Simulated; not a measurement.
# Ca2GePd3: a trial structure relaxed, part 2 of 2

Where does Ca2GePd3 go from the start given, structure listed in a database for this formula (R-3m, No. 166)?

DFT PBE, scalar-relativistic, plane waves, PAW. The steps go on from the part before.

### Step 4. Changed: dispersion d3bjatm

The input, input.yaml:

```yaml
crystal:
  lattice:
    - [2.8334658649, 1.6359022799, 4.1377423678]
    - [-2.8334658649, 1.6359022799, 4.1377423678]
    - [0.0, -3.2718045597, 4.1377423679]
  atoms:
    - { symbol: Ca, position: [0.8718488156, 0.8718488156, 0.8718488156] }
    - { symbol: Ca, position: [0.1281511844, 0.1281511844, 0.1281511844] }
    - { symbol: Ge, position: [0.5, 0.5, 0.5] }
    - { symbol: Pd, position: [0.5, 0.5, 0.0] }
    - { symbol: Pd, position: [0.0, 0.5, 0.5] }
    - { symbol: Pd, position: [0.5, 0.0, 0.5] }
basis:
  ecutwfc: 420
kpoints:
  mp_grid: { grid: [12, 12, 12] }
hamiltonian:
  xc: pbe
  dispersion: d3bjatm
scf:
  occupations: { method: gaussian, width: 0.1 }
output:
  forces: true
  eigenvalues: true
  stress: true
```

The run is started by

```sh
> dft run input.yaml --threads 1 --pin off --max-ram 2560MiB --backend cpu --events-out ev --progress --plain --runs-dir out
```

Log, shortened:

```text
Warning: RAYON_NUM_THREADS=1 ignored (pool sized by the plan → 1); use --threads N
[...]
Pseudopotentials: kind: paw
Pseudopotential: Ca, paw, valence charge 10, recommended cutoff 420 eV (normal), Ca.paw
Pseudopotential: Ge, paw, valence charge 14, recommended cutoff 420 eV (normal), Ge.paw
Pseudopotential: Pd, paw, valence charge 18, recommended cutoff 420 eV (normal), Pd.paw
Functional definition: PBE
[...]
Crystal: 6 atoms, lattice volume = 115.077 Å³
Basis set: ecut = 420 eV, 2215 PW (Γ), exchange–correlation on 72×72×72 points (8 copies of the dense FFT grid, shifted against one another)
Bands: 53, of which v1, the nominal top of the filled ones, is band 44 counted from 1 (43 counted from 0)
Symmetry: 12 space group operations
Space group: R-3m (ITA 166), of the structure as read, at distance tolerance 4.9e-5 Å
k-points: 189 of 1728
[...]
SCF iter   8: F=-28854.544283 eV  HF=-28854.544283 eV  |F-HF|=5.49e-10  |Δ(HF+E_count)|=   7.49e-8  Δρ=2.71e-6  dr2=8.26e-9  ethr=7.31e-11  ⟨swp⟩=4.1  Hψ=30257  notcnv=0
[...]
SCF converged after 8 iterations
Free energy (F): -28854.544283 eV
[...]
E sigma→0 (E₀):  -28854.540224 eV
Entropy (-TS):   -0.008118 eV (-1.353 meV/atom)
Fermi energy:    13.694603 eV
[...]
--- Forces (eV/Å), atoms counted from 1 ---
  atom   1  Ca    -0.00000000    -0.00000000    -0.00128870
  atom   2  Ca     0.00000000     0.00000000     0.00128870
  atom   3  Ge     0.00000000     0.00000000     0.00000000
  atom   4  Pd     0.00000000     0.00000000    -0.00000000
  atom   5  Pd    -0.00000000    -0.00000000     0.00000000
  atom   6  Pd     0.00000000    -0.00000000    -0.00000000
[...]
--- Stress (GPa, compression-positive) ---
       -3.369378       0.000000       0.000000
        0.000000      -3.369378      -0.000000
       -0.000000      -0.000000      -3.463451
  P = ⅓ Tr σ = -3.4007 GPa (-34.007 kbar)
--- Band table (eV; the first three rows and the last of 189) ---
[...]
```

Wall time 48 s (1 thread of Intel Xeon Platinum 8488C (Sapphire Rapids), shared host); peak memory 0.96 GiB.

```tsv
run	ending	energy change	pressure (GPa)	gap (eV)	force (eV/Å)	cycles	time
step 3	converged	0	0.0	0.00	0.00	-	4.6 min
variant	converged	-431.2 meV/atom (offset of the dispersion model)	-3.4	0.00	0.00	8	48 s
```

Changing the dispersion term moves the energy by -431.2 meV/atom, and the pressure goes from 0.0 to -3.4 GPa. The dispersion term adds attraction between atoms and pulls the pressure down.

### Step 5. Results

This closing draws on all 2 parts. Changes of volume or cell count from the first structure of part 1.

Formation energies count from the elements, computed with the same settings in runs not shown here.

```
                          quantity                                                                        value
               cell (conventional)  a = 5.667 Å, b = 5.667 Å, c = 12.413 Å, α = 90.00°, β = 90.00°, γ = 120.00°
                       space group                                                               R-3m (No. 166)
                            volume                                                                19.18 Å³/atom
                   gap on the mesh                                                                 none (metal)
formation energy from the elements                                                               -0.783 eV/atom
```

**Reading.** The space group stayed R-3m, and from the first guess the volume went from 18.75 to 19.18 Å³/atom. With -0.78 eV/atom it lies under the elements, which doesn't yet make it stable against other compounds of them.
